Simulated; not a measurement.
# C₃H₁₀NO₃V: single points with varied inputs

Aim: run C₃H₁₀NO₃V under a spread of inputs, and see what each costs and gives.

The runs use an electronic-structure code, Gaussian basis; the settings change from run to run.

## 1. The geometry

The geometry comes from an earlier relaxation with PBE0-D4 in a triple-zeta def2 set; it is a stationary point, not always the lowest conformer.

18 atoms, charge 0, spin multiplicity 1.

Atoms are counted from 1 here; the program's logs count them from 0.

Bond lengths: C1–O2 1.406 Å, C1–H9 1.100 Å, C1–H10 1.095 Å, C1–H11 1.095 Å, O2–V3 1.782 Å, V3–N4 1.613 Å, V3–O5 1.757 Å, V3–O7 1.757 Å, N4–H12 1.010 Å, O5–C6 1.395 Å, C6–H13 1.095 Å, C6–H14 1.095 Å, C6–H15 1.095 Å, O7–C8 1.395 Å, C8–H16 1.095 Å, C8–H17 1.095 Å, C8–H18 1.095 Å. Angles: O2–C1–H9 113.2°, O2–C1–H10 109.6°, O2–C1–H11 109.6°, H9–C1–H10 107.7°, H9–C1–H11 107.7°, H10–C1–H11 109.0°, C1–O2–V3 115.5°, O2–V3–N4 106.9°, O2–V3–O5 110.3°, O2–V3–O7 110.3°, N4–V3–O5 109.8°, N4–V3–O7 109.9°, O5–V3–O7 109.6°, V3–N4–H12 177.8°, V3–O5–C6 137.3°, O5–C6–H13 109.8°, O5–C6–H14 109.6°, O5–C6–H15 111.3° and more.

As a file:

```xyz
18
C3H10NO3V
C    -1.0975   -1.4842    1.9250
O     0.0355   -0.6568    1.8326
V     0.2929    0.1151    0.2473
N     1.6321    1.0049    0.3705
O    -1.0717    1.1443   -0.1586
C    -1.3137    2.5087   -0.3188
O     0.5003   -1.1056   -0.9990
C     1.5225   -1.5494   -1.8380
H    -1.6733   -1.5358    0.9888
H    -0.7883   -2.5023    2.1822
H    -1.7650   -1.1058    2.7058
H     2.4663    1.5735    0.4113
H    -2.0061    2.8568    0.4550
H    -1.7699    2.6892   -1.2978
H    -0.3872    3.0875   -0.2478
H     1.1846   -1.5176   -2.8792
H     2.4177   -0.9273   -1.7372
H     1.7834   -2.5838   -1.5905
```

## 2. wB97X-V/def2-mTZVPP

Options: the search for lower states set to light.

File in.yaml:

```yaml
crystal:
  periodic: [false, false, false]
  atoms:
    - {symbol: C, position_ang: [-1.097535, -1.484151, 1.925012]}
    - {symbol: O, position_ang: [0.035456, -0.656847, 1.832589]}
    - {symbol: V, position_ang: [0.292928, 0.115070, 0.247299]}
    - {symbol: N, position_ang: [1.632109, 1.004889, 0.370479]}
    - {symbol: O, position_ang: [-1.071684, 1.144256, -0.158551]}
    - {symbol: C, position_ang: [-1.313671, 2.508657, -0.318765]}
    - {symbol: O, position_ang: [0.500319, -1.105581, -0.998964]}
    - {symbol: C, position_ang: [1.522518, -1.549360, -1.837976]}
    - {symbol: H, position_ang: [-1.673312, -1.535782, 0.988786]}
    - {symbol: H, position_ang: [-0.788280, -2.502275, 2.182221]}
    - {symbol: H, position_ang: [-1.765047, -1.105784, 2.705795]}
    - {symbol: H, position_ang: [2.466309, 1.573546, 0.411271]}
    - {symbol: H, position_ang: [-2.006136, 2.856782, 0.454995]}
    - {symbol: H, position_ang: [-1.769920, 2.689152, -1.297842]}
    - {symbol: H, position_ang: [-0.387234, 3.087546, -0.247765]}
    - {symbol: H, position_ang: [1.184562, -1.517556, -2.879204]}
    - {symbol: H, position_ang: [2.417653, -0.927252, -1.737202]}
    - {symbol: H, position_ang: [1.783363, -2.583810, -1.590478]}
basis:
  gaussian: {orbitals: def2-mTZVPP}
hamiltonian: {xc: {name: wB97X-V}}
scf: {lower_state_search: light}
output: {forces: true}
```

The run is started by

```sh
> dft run in.yaml --threads 4 --pin off --events-out ev --progress --plain --max-ram 41984MiB --backend cpu
```

What it wrote:

```text
Functional definition: wB97X-V
  name "wB97X-V"
  cite "Mardirossian & Head-Gordon, Phys. Chem. Chem. Phys. 16, 9904 (2014) doi:10.1039/C3CP54374A"
  cite "Becke, J. Chem. Phys. 107, 8554 (1997) doi:10.1063/1.475007"
  cite "Vydrov & Van Voorhis, J. Chem. Phys. 133, 244103 (2010) doi:10.1063/1.3521275"
  parameter omega = 0.3/bohr
  parameter cx = 0.167
  parameter cx1 = 0.603
  parameter cx2 = 1.194
  parameter css0 = 0.556
  parameter css1 = -0.257
  parameter cos0 = 1.219
  parameter cos1 = -1.850
  parameter b = 6.0
  parameter c = 0.01
  exchange = spin_sum(e_x_unif_sr(omega)*poly(b97_u_x, 1 - cx, cx1, cx2)) + cx*exact_x_sr(omega) + exact_x_lr(omega)
  correlation = spin_sum(e_c_pw_same_spin*poly(b97_u_same, css0, css1))
      + integral(e_c_pw_opposite_spin*poly(b97_u_opposite, cos0, cos1)) + vv10(b, c)
2224 factors; integrals over basis functions are off by at most 1.2e-3 eV
526 factors; integrals over basis functions are off by at most 7.1e-6 eV
mean field evaluation 1: about -36572.4033 eV, gradient 1.1e2 eV
mean field evaluation 2: about -36351.6015 eV, gradient 4.6e2 eV
mean field evaluation 4: about -36590.6898 eV, gradient 2.1e1 eV
mean field evaluation 8: about -36591.2882 eV, gradient 3.2e-1 eV
mean field evaluation 16: about -36591.5271 eV, gradient 1.3e-3 eV
mean field -36591.52714145 eV, -1344.7138198204 hartree, gradient 7.0e-5 eV, S^2 0.000000; 0 other end points of the search recorded, 0 dependent functions left out
the calculation of the forces begins
reference -36591.52713897 eV, -1344.7138197291 hartree; 41, 41 occupied and 195, 195 virtual orbitals, 2224 factors
Total energy: -36591.52713897 eV, -1344.7138197291 hartree
Atom 0 at    -1.097535    -1.484151     1.925012 Å, force    -0.319812    -0.242159     0.051797 eV/Å
Atom 1 at     0.035456    -0.656847     1.832589 Å, force     0.311625     0.150584     0.178775 eV/Å
Atom 2 at     0.292928     0.115070     0.247299 Å, force     0.125213     0.091157    -0.011706 eV/Å
Atom 3 at     1.632109     1.004889     0.370479 Å, force     0.041055     0.012839     0.043028 eV/Å
Atom 4 at    -1.071684     1.144256    -0.158551 Å, force    -0.144962    -0.330711    -0.007528 eV/Å
Atom 5 at    -1.313671     2.508657    -0.318765 Å, force    -0.083593     0.421830    -0.045259 eV/Å
Atom 6 at     0.500319    -1.105581    -0.998964 Å, force    -0.344401    -0.045317     0.100695 eV/Å
Atom 7 at     1.522518    -1.549360    -1.837976 Å, force     0.314457    -0.147135    -0.259747 eV/Å
Atom 8 at    -1.673312    -1.535782     0.988786 Å, force    -0.017560     0.013020    -0.068345 eV/Å
Atom 9 at    -0.788280    -2.502275     2.182221 Å, force     0.025339    -0.054391     0.012332 eV/Å
Atom 10 at    -1.765047    -1.105784     2.705795 Å, force    -0.032918     0.028081     0.043655 eV/Å
Atom 11 at     2.466309     1.573546     0.411271 Å, force     0.066511     0.052624    -0.016457 eV/Å
Atom 12 at    -2.006136     2.856782     0.454995 Å, force    -0.032186     0.013942     0.043470 eV/Å
Atom 13 at    -1.769920     2.689152    -1.297842 Å, force    -0.018343     0.004300    -0.052034 eV/Å
Atom 14 at    -0.387234     3.087546    -0.247765 Å, force     0.066438     0.026203     0.005010 eV/Å
Atom 15 at     1.184562    -1.517556    -2.879204 Å, force    -0.020388     0.007848    -0.050611 eV/Å
Atom 16 at     2.417653    -0.927252    -1.737202 Å, force     0.050801     0.048298     0.014213 eV/Å
Atom 17 at     1.783363    -2.583810    -1.590478 Å, force     0.012725    -0.051015     0.018713 eV/Å
Dipole moment:     0.115503     0.168919    -0.234747 e Å
```

It took 15 s on 4 threads of AMD EPYC 7R13, shared host; peak memory 1.2 GiB.

Largest force 0.434 eV/Å, dipole 1.50 D.

## 3. PBE0/def2-TZVP

This run has coordinates scaled by 0.96.

File in.yaml:

```yaml
crystal:
  periodic: [false, false, false]
  atoms:
    - {symbol: C, position_ang: [-1.053634, -1.424785, 1.848012]}
    - {symbol: O, position_ang: [0.034038, -0.630573, 1.759285]}
    - {symbol: V, position_ang: [0.281211, 0.110467, 0.237407]}
    - {symbol: N, position_ang: [1.566825, 0.964693, 0.355660]}
    - {symbol: O, position_ang: [-1.028817, 1.098486, -0.152209]}
    - {symbol: C, position_ang: [-1.261124, 2.408311, -0.306014]}
    - {symbol: O, position_ang: [0.480306, -1.061358, -0.959005]}
    - {symbol: C, position_ang: [1.461618, -1.487385, -1.764457]}
    - {symbol: H, position_ang: [-1.606379, -1.474351, 0.949235]}
    - {symbol: H, position_ang: [-0.756748, -2.402184, 2.094932]}
    - {symbol: H, position_ang: [-1.694446, -1.061553, 2.597564]}
    - {symbol: H, position_ang: [2.367656, 1.510604, 0.394820]}
    - {symbol: H, position_ang: [-1.925890, 2.742511, 0.436795]}
    - {symbol: H, position_ang: [-1.699123, 2.581585, -1.245929]}
    - {symbol: H, position_ang: [-0.371745, 2.964044, -0.237854]}
    - {symbol: H, position_ang: [1.137180, -1.456854, -2.764036]}
    - {symbol: H, position_ang: [2.320947, -0.890162, -1.667714]}
    - {symbol: H, position_ang: [1.712029, -2.480457, -1.526858]}
basis:
  gaussian: {orbitals: def2-TZVP}
hamiltonian: {xc: {name: PBE0}}
output: {forces: true}
```

The run is started by

```sh
> dft run in.yaml --threads 4 --pin off --events-out ev --progress --plain --max-ram 41984MiB --backend cuda --devices 0, --max-vram 37GiB
```

What it wrote:

```text
Functional definition: PBE0
  name "PBE0"
  cite "Adamo & Barone, J. Chem. Phys. 110, 6158 (1999) doi:10.1063/1.478522"
  cite "Perdew, Burke & Ernzerhof, Phys. Rev. Lett. 77, 3865 (1996) doi:10.1103/PhysRevLett.77.3865"
  parent pbe
  parameter a = 0.25
  parameter kappa = 0.804
  parameter beta = 0.06672455060314922
  exchange = (1 - a)*pbe_x(kappa = kappa, mu = beta*pi^2/3) + a*exact_x
  correlation = pbe_c(beta = beta)
2095 factors; their error is unknown
mean field evaluation 1: about -36559.0326 eV, gradient 1.1e2 eV
mean field evaluation 2: about -36344.0625 eV, gradient 4.4e2 eV
mean field evaluation 4: about -36577.6166 eV, gradient 4.5e1 eV
mean field evaluation 8: about -36580.6096 eV, gradient 1.5e-1 eV
mean field evaluation 16: about -36580.6770 eV, gradient 5.4e-3 eV
mean field -36580.67695713 eV, -1344.3150829012 hartree, gradient 2.3e-5 eV, S^2 0.000000; 0 other end points of the search recorded, 0 dependent functions left out
the calculation of the forces begins
reference -36580.67700062 eV, -1344.3150844994 hartree; 41, 41 occupied and 281, 281 virtual orbitals, 2095 factors
Total energy: -36580.67700062 eV, -1344.3150844994 hartree
Atom 0 at    -1.053634    -1.424785     1.848012 Å, force    -0.352434    -0.296518     0.135652 eV/Å
Atom 1 at     0.034038    -0.630573     1.759285 Å, force     1.569861     0.354338     1.991893 eV/Å
Atom 2 at     0.281211     0.110467     0.237407 Å, force    -1.477338    -1.086311     0.139536 eV/Å
Atom 3 at     1.566825     0.964693     0.355660 Å, force     1.843285     1.228689     0.156308 eV/Å
Atom 4 at    -1.028817     1.098486    -0.152209 Å, force    -1.460300    -0.795065    -0.283855 eV/Å
Atom 5 at    -1.261124     2.408311    -0.306014 Å, force    -0.251438     0.573989    -0.110148 eV/Å
Atom 6 at     0.480306    -1.061358    -0.959005 Å, force    -1.357052    -0.944568    -0.333892 eV/Å
Atom 7 at     1.461618    -1.487385    -1.764457 Å, force     0.357660    -0.296530    -0.436447 eV/Å
Atom 8 at    -1.606379    -1.474351     0.949235 Å, force    -0.958401    -0.149953    -1.388571 eV/Å
Atom 9 at    -0.756748    -2.402184     2.094932 Å, force     0.353851    -1.647772     0.413253 eV/Å
Atom 10 at    -1.694446    -1.061553     2.597564 Å, force    -1.140357     0.487494     1.214255 eV/Å
Atom 11 at     2.367656     1.510604     0.394820 Å, force     1.754064     1.191247     0.096360 eV/Å
Atom 12 at    -1.925890     2.742511     0.436795 Å, force    -1.093120     0.681172     1.160240 eV/Å
Atom 13 at    -1.699123     2.581585    -1.245929 Å, force    -0.734823     0.432403    -1.514852 eV/Å
Atom 14 at    -0.371745     2.964044    -0.237854 Å, force     1.389586     1.004226     0.093117 eV/Å
Atom 15 at     1.137180    -1.456854    -2.764036 Å, force    -0.403876    -0.010563    -1.690054 eV/Å
Atom 16 at     2.320947    -0.890162    -1.667714 Å, force     1.454761     0.908313     0.077673 eV/Å
Atom 17 at     1.712029    -2.480457    -1.526858 Å, force     0.506070    -1.634593     0.279533 eV/Å
Dipole moment:     0.057897     0.120510    -0.212940 e Å
```

Run time: 2.1 s. Hardware: 1 × H100 (card shared with other runs) with 4 threads of AMD EPYC 7R13, shared host.

Largest force 2.561 eV/Å, dipole 1.21 D.

## 4. wB97X-V/ANO-RCC-VTZP

Set apart from the defaults: multiplicity 3, restricted open-shell orbitals.

File in.yaml:

```yaml
crystal:
  periodic: [false, false, false]
  atoms:
    - {symbol: C, position_ang: [-1.097535, -1.484151, 1.925012]}
    - {symbol: O, position_ang: [0.035456, -0.656847, 1.832589]}
    - {symbol: V, position_ang: [0.292928, 0.115070, 0.247299]}
    - {symbol: N, position_ang: [1.632109, 1.004889, 0.370479]}
    - {symbol: O, position_ang: [-1.071684, 1.144256, -0.158551]}
    - {symbol: C, position_ang: [-1.313671, 2.508657, -0.318765]}
    - {symbol: O, position_ang: [0.500319, -1.105581, -0.998964]}
    - {symbol: C, position_ang: [1.522518, -1.549360, -1.837976]}
    - {symbol: H, position_ang: [-1.673312, -1.535782, 0.988786]}
    - {symbol: H, position_ang: [-0.788280, -2.502275, 2.182221]}
    - {symbol: H, position_ang: [-1.765047, -1.105784, 2.705795]}
    - {symbol: H, position_ang: [2.466309, 1.573546, 0.411271]}
    - {symbol: H, position_ang: [-2.006136, 2.856782, 0.454995]}
    - {symbol: H, position_ang: [-1.769920, 2.689152, -1.297842]}
    - {symbol: H, position_ang: [-0.387234, 3.087546, -0.247765]}
    - {symbol: H, position_ang: [1.184562, -1.517556, -2.879204]}
    - {symbol: H, position_ang: [2.417653, -0.927252, -1.737202]}
    - {symbol: H, position_ang: [1.783363, -2.583810, -1.590478]}
basis:
  gaussian: {orbitals: ANO-RCC-VTZP}
magnetization: {spin_polarized: false, initial_magnetization: 2}
hamiltonian: {xc: {name: wB97X-V}}
```

Launched as before.

What it wrote:

```text
Functional definition: wB97X-V
  name "wB97X-V"
  cite "Mardirossian & Head-Gordon, Phys. Chem. Chem. Phys. 16, 9904 (2014) doi:10.1039/C3CP54374A"
  cite "Becke, J. Chem. Phys. 107, 8554 (1997) doi:10.1063/1.475007"
  cite "Vydrov & Van Voorhis, J. Chem. Phys. 133, 244103 (2010) doi:10.1063/1.3521275"
  parameter omega = 0.3/bohr
  parameter cx = 0.167
  parameter cx1 = 0.603
  parameter cx2 = 1.194
  parameter css0 = 0.556
  parameter css1 = -0.257
  parameter cos0 = 1.219
  parameter cos1 = -1.850
  parameter b = 6.0
  parameter c = 0.01
  exchange = spin_sum(e_x_unif_sr(omega)*poly(b97_u_x, 1 - cx, cx1, cx2)) + cx*exact_x_sr(omega) + exact_x_lr(omega)
  correlation = spin_sum(e_c_pw_same_spin*poly(b97_u_same, css0, css1))
      + integral(e_c_pw_opposite_spin*poly(b97_u_opposite, cos0, cos1)) + vv10(b, c)
2670 factors; their error is unknown
696 factors; integrals over basis functions are off by at most 7.5e-6 eV
mean field evaluation 1: about -36726.3596 eV, gradient 8.2e1 eV
mean field evaluation 2: about -36699.3191 eV, gradient 1.5e2 eV
mean field evaluation 4: about -36737.7947 eV, gradient 2.6e1 eV
mean field evaluation 8: about -36739.4593 eV, gradient 4.4e0 eV
mean field evaluation 16: about -36740.0123 eV, gradient 4.4e0 eV
mean field evaluation 32: about -36740.4921 eV, gradient 1.3e-4 eV
mean field evaluation 64: about -36740.4427 eV, gradient 2.0e-1 eV
mean field -36740.49208325 eV, -1350.1881804593 hartree, gradient 8.3e-6 eV, S^2 2.000000; 7 other end points of the search recorded, 0 dependent functions left out
reference -36740.49207774 eV, -1350.1881802571 hartree; 42, 40 occupied and 367, 369 virtual orbitals, 2670 factors
Total energy: -36740.49207774 eV, -1350.1881802571 hartree
Relativity: scalar
```

Wall time 27 s (1 × H100 (card shared with other runs) with 4 threads of AMD EPYC 7R13, shared host); peak host memory 1.7 GiB.

## 5. wB97/cc-pVTZ-DK

Options: atoms shaken by 0.15 Å.

File in.yaml:

```yaml
crystal:
  periodic: [false, false, false]
  atoms:
    - {symbol: C, position_ang: [-0.892329, -1.461042, 1.708706]}
    - {symbol: O, position_ang: [-0.197625, -0.546254, 1.938458]}
    - {symbol: V, position_ang: [0.437635, 0.185704, 0.166736]}
    - {symbol: N, position_ang: [1.423467, 0.882167, 0.467515]}
    - {symbol: O, position_ang: [-1.161639, 0.997516, -0.378676]}
    - {symbol: C, position_ang: [-1.372167, 2.182778, -0.422915]}
    - {symbol: O, position_ang: [0.702517, -1.095468, -1.019383]}
    - {symbol: C, position_ang: [1.331849, -1.534642, -2.011631]}
    - {symbol: H, position_ang: [-1.428624, -1.575328, 0.963983]}
    - {symbol: H, position_ang: [-0.670705, -2.419285, 2.189967]}
    - {symbol: H, position_ang: [-1.774891, -0.934036, 2.897706]}
    - {symbol: H, position_ang: [2.440061, 1.598067, 0.499990]}
    - {symbol: H, position_ang: [-1.802869, 2.881252, 0.275201]}
    - {symbol: H, position_ang: [-1.608524, 2.843583, -1.234798]}
    - {symbol: H, position_ang: [-0.629053, 2.929288, 0.002989]}
    - {symbol: H, position_ang: [1.239224, -1.486120, -2.817579]}
    - {symbol: H, position_ang: [2.236422, -1.089982, -1.526275]}
    - {symbol: H, position_ang: [1.287987, -2.400465, -1.696611]}
basis:
  gaussian: {orbitals: cc-pVTZ-DK}
hamiltonian: {xc: {name: wB97}}
output: {forces: true}
```

Same command.

What it wrote:

```text
Functional definition: wB97
  name "wB97"
  cite "Chai & Head-Gordon, J. Chem. Phys. 128, 084106 (2008) doi:10.1063/1.2834918"
  cite "Becke, J. Chem. Phys. 107, 8554 (1997) doi:10.1063/1.475007"
  parameter omega = 0.4/bohr
  parameter cx1 = 1.13116
  parameter cx2 = -2.74915
  parameter cx3 = 12.0900
  parameter cx4 = -5.71642
  parameter css1 = -2.55352
  parameter css2 = 11.8926
  parameter css3 = -26.9452
  parameter css4 = 17.0927
  parameter cos1 = 3.99051
  parameter cos2 = -17.0066
  parameter cos3 = 1.07292
  parameter cos4 = 8.88211
  # The coefficients of nought are those of the uniform gas.
  exchange = spin_sum(e_x_unif_sr(omega)*poly(b97_u_x, 1, cx1, cx2, cx3, cx4)) + exact_x_lr(omega)
  correlation = spin_sum(e_c_pw_same_spin*poly(b97_u_same, 1, css1, css2, css3, css4))
      + integral(e_c_pw_opposite_spin*poly(b97_u_opposite, 1, cos1, cos2, cos3, cos4))
2266 factors; their error is unknown
673 factors; integrals over basis functions are off by at most 2.6e-5 eV
mean field evaluation 1: about -36715.4989 eV, gradient 8.9e1 eV
mean field evaluation 2: about -36698.4948 eV, gradient 1.6e2 eV
mean field evaluation 4: about -36728.9235 eV, gradient 1.2e1 eV
mean field evaluation 8: about -36729.1412 eV, gradient 3.6e-1 eV
mean field evaluation 16: about -36729.0904 eV, gradient 1.9e-3 eV
mean field -36729.09036088 eV, -1349.7691748906 hartree, gradient 6.9e-5 eV, S^2 0.000000; 0 other end points of the search recorded, 0 dependent functions left out
the calculation of the forces begins
reference -36729.09034095 eV, -1349.7691741584 hartree; 41, 41 occupied and 377, 377 virtual orbitals, 2266 factors
Total energy: -36729.09034095 eV, -1349.7691741584 hartree
Relativity: scalar
Atom 0 at    -0.892329    -1.461042     1.708706 Å, force    -5.639834    -7.129480    10.776777 eV/Å
Atom 1 at    -0.197625    -0.546254     1.938458 Å, force    11.696032    11.181932    -2.145115 eV/Å
Atom 2 at     0.437635     0.185704     0.166736 Å, force   -36.161716   -25.553838    -6.940532 eV/Å
Atom 3 at     1.423467     0.882167     0.467515 Å, force    36.553769    26.484395     8.744099 eV/Å
Atom 4 at    -1.161639     0.997516    -0.378676 Å, force     2.792414    -9.521238     0.624268 eV/Å
Atom 5 at    -1.372167     2.182778    -0.422915 Å, force    -0.147562    13.898595     0.587294 eV/Å
Atom 6 at     0.702517    -1.095468    -1.019383 Å, force    -8.725738     6.290558     6.783308 eV/Å
Atom 7 at     1.331849    -1.534642    -2.011631 Å, force    10.388783     2.241103    16.927593 eV/Å
Atom 8 at    -1.428624    -1.575328     0.963983 Å, force    -5.387778    -0.759147    -7.917831 eV/Å
Atom 9 at    -0.670705    -2.419285     2.189967 Å, force     0.436965    -0.522350    -0.237814 eV/Å
Atom 10 at    -1.774891    -0.934036     2.897706 Å, force    -0.254576    -2.292773    -2.294858 eV/Å
Atom 11 at     2.440061     1.598067     0.499990 Å, force    -3.620148    -2.588242     0.090166 eV/Å
Atom 12 at    -1.802869     2.881252     0.275201 Å, force    -3.612025    -1.445048     2.123730 eV/Å
Atom 13 at    -1.608524     2.843583    -1.234798 Å, force    -0.447177    -1.009549    -2.277621 eV/Å
Atom 14 at    -0.629053     2.929288     0.002989 Å, force     2.601814    -0.798283    -0.860019 eV/Å
Atom 15 at     1.239224    -1.486120    -2.817579 Å, force    -3.864350     2.923542   -21.857394 eV/Å
Atom 16 at     2.236422    -1.089982    -1.526275 Å, force     2.195627    -1.217177    -3.083912 eV/Å
Atom 17 at     1.287987    -2.400465    -1.696611 Å, force     1.195498   -10.182999     0.957860 eV/Å
Dipole moment:     1.207222     0.363292    -0.589993 e Å
```

Wall time 7 s (1 × H100 (card shared with other runs) with 4 threads of AMD EPYC 7R13, shared host).

Largest force 45.979 eV/Å, dipole 6.69 D.

## 6. BLYP/def2-TZVP

This run has atoms shaken by 0.08 Å, D3(BJ) with three-body dispersion.

File in.yaml:

```yaml
crystal:
  periodic: [false, false, false]
  atoms:
    - {symbol: C, position_ang: [-1.017432, -1.544097, 1.975650]}
    - {symbol: O, position_ang: [-0.080489, -0.618210, 1.785508]}
    - {symbol: V, position_ang: [0.265423, 0.091596, 0.287705]}
    - {symbol: N, position_ang: [1.646992, 0.960725, 0.377300]}
    - {symbol: O, position_ang: [-1.142412, 1.172103, -0.042297]}
    - {symbol: C, position_ang: [-1.216942, 2.511970, -0.293619]}
    - {symbol: O, position_ang: [0.549348, -1.202378, -0.887563]}
    - {symbol: C, position_ang: [1.518681, -1.563484, -1.938573]}
    - {symbol: H, position_ang: [-1.839008, -1.554143, 0.865959]}
    - {symbol: H, position_ang: [-0.823466, -2.397373, 2.084619]}
    - {symbol: H, position_ang: [-1.831958, -1.171290, 2.552866]}
    - {symbol: H, position_ang: [2.529512, 1.689680, 0.322165]}
    - {symbol: H, position_ang: [-1.821514, 2.884949, 0.476769]}
    - {symbol: H, position_ang: [-1.668434, 2.636618, -1.063876]}
    - {symbol: H, position_ang: [-0.439587, 3.102306, -0.240420]}
    - {symbol: H, position_ang: [1.143628, -1.622876, -2.765313]}
    - {symbol: H, position_ang: [2.442349, -0.888791, -1.803487]}
    - {symbol: H, position_ang: [1.659857, -2.464864, -1.537899]}
basis:
  gaussian: {orbitals: def2-TZVP}
hamiltonian: {xc: {name: BLYP}, dispersion: d3bjatm}
```

Launched as before.

What it wrote:

```text
Functional definition: BLYP
  name "BLYP"
  cite "Becke, Phys. Rev. A 38, 3098 (1988) doi:10.1103/PhysRevA.38.3098"
  cite "Lee, Yang & Parr, Phys. Rev. B 37, 785 (1988) doi:10.1103/PhysRevB.37.785"
  parameter beta = 0.0042
  parameter a = 0.04918
  parameter b = 0.132
  parameter c = 0.2533
  parameter d = 0.349
  exchange = b88_x(beta = beta)
  correlation = lyp_c(a = a, b = b, c = c, d = d)
2022 factors; their error is unknown
mean field evaluation 1: about -36556.8555 eV, gradient 1.4e2 eV
mean field evaluation 2: about -36078.7617 eV, gradient 5.8e2 eV
mean field evaluation 4: about -36526.5865 eV, gradient 2.4e2 eV
mean field evaluation 8: about -36593.6295 eV, gradient 5.0e-1 eV
mean field -36593.62983646 eV, -1344.7910924367 hartree, gradient 1.1e-5 eV, S^2 0.000000; 0 other end points of the search recorded, 0 dependent functions left out
reference -36593.63032036 eV, -1344.7911102197 hartree; 41, 41 occupied and 281, 281 virtual orbitals, 2022 factors
Total energy: -36594.47392021 eV, -1344.8221119425 hartree
```

Run time: 2.9 s. Hardware: 1 × H100 (card shared with other runs) with 4 threads of AMD EPYC 7R13, shared host.

(Part 1 of 2 ends here.)
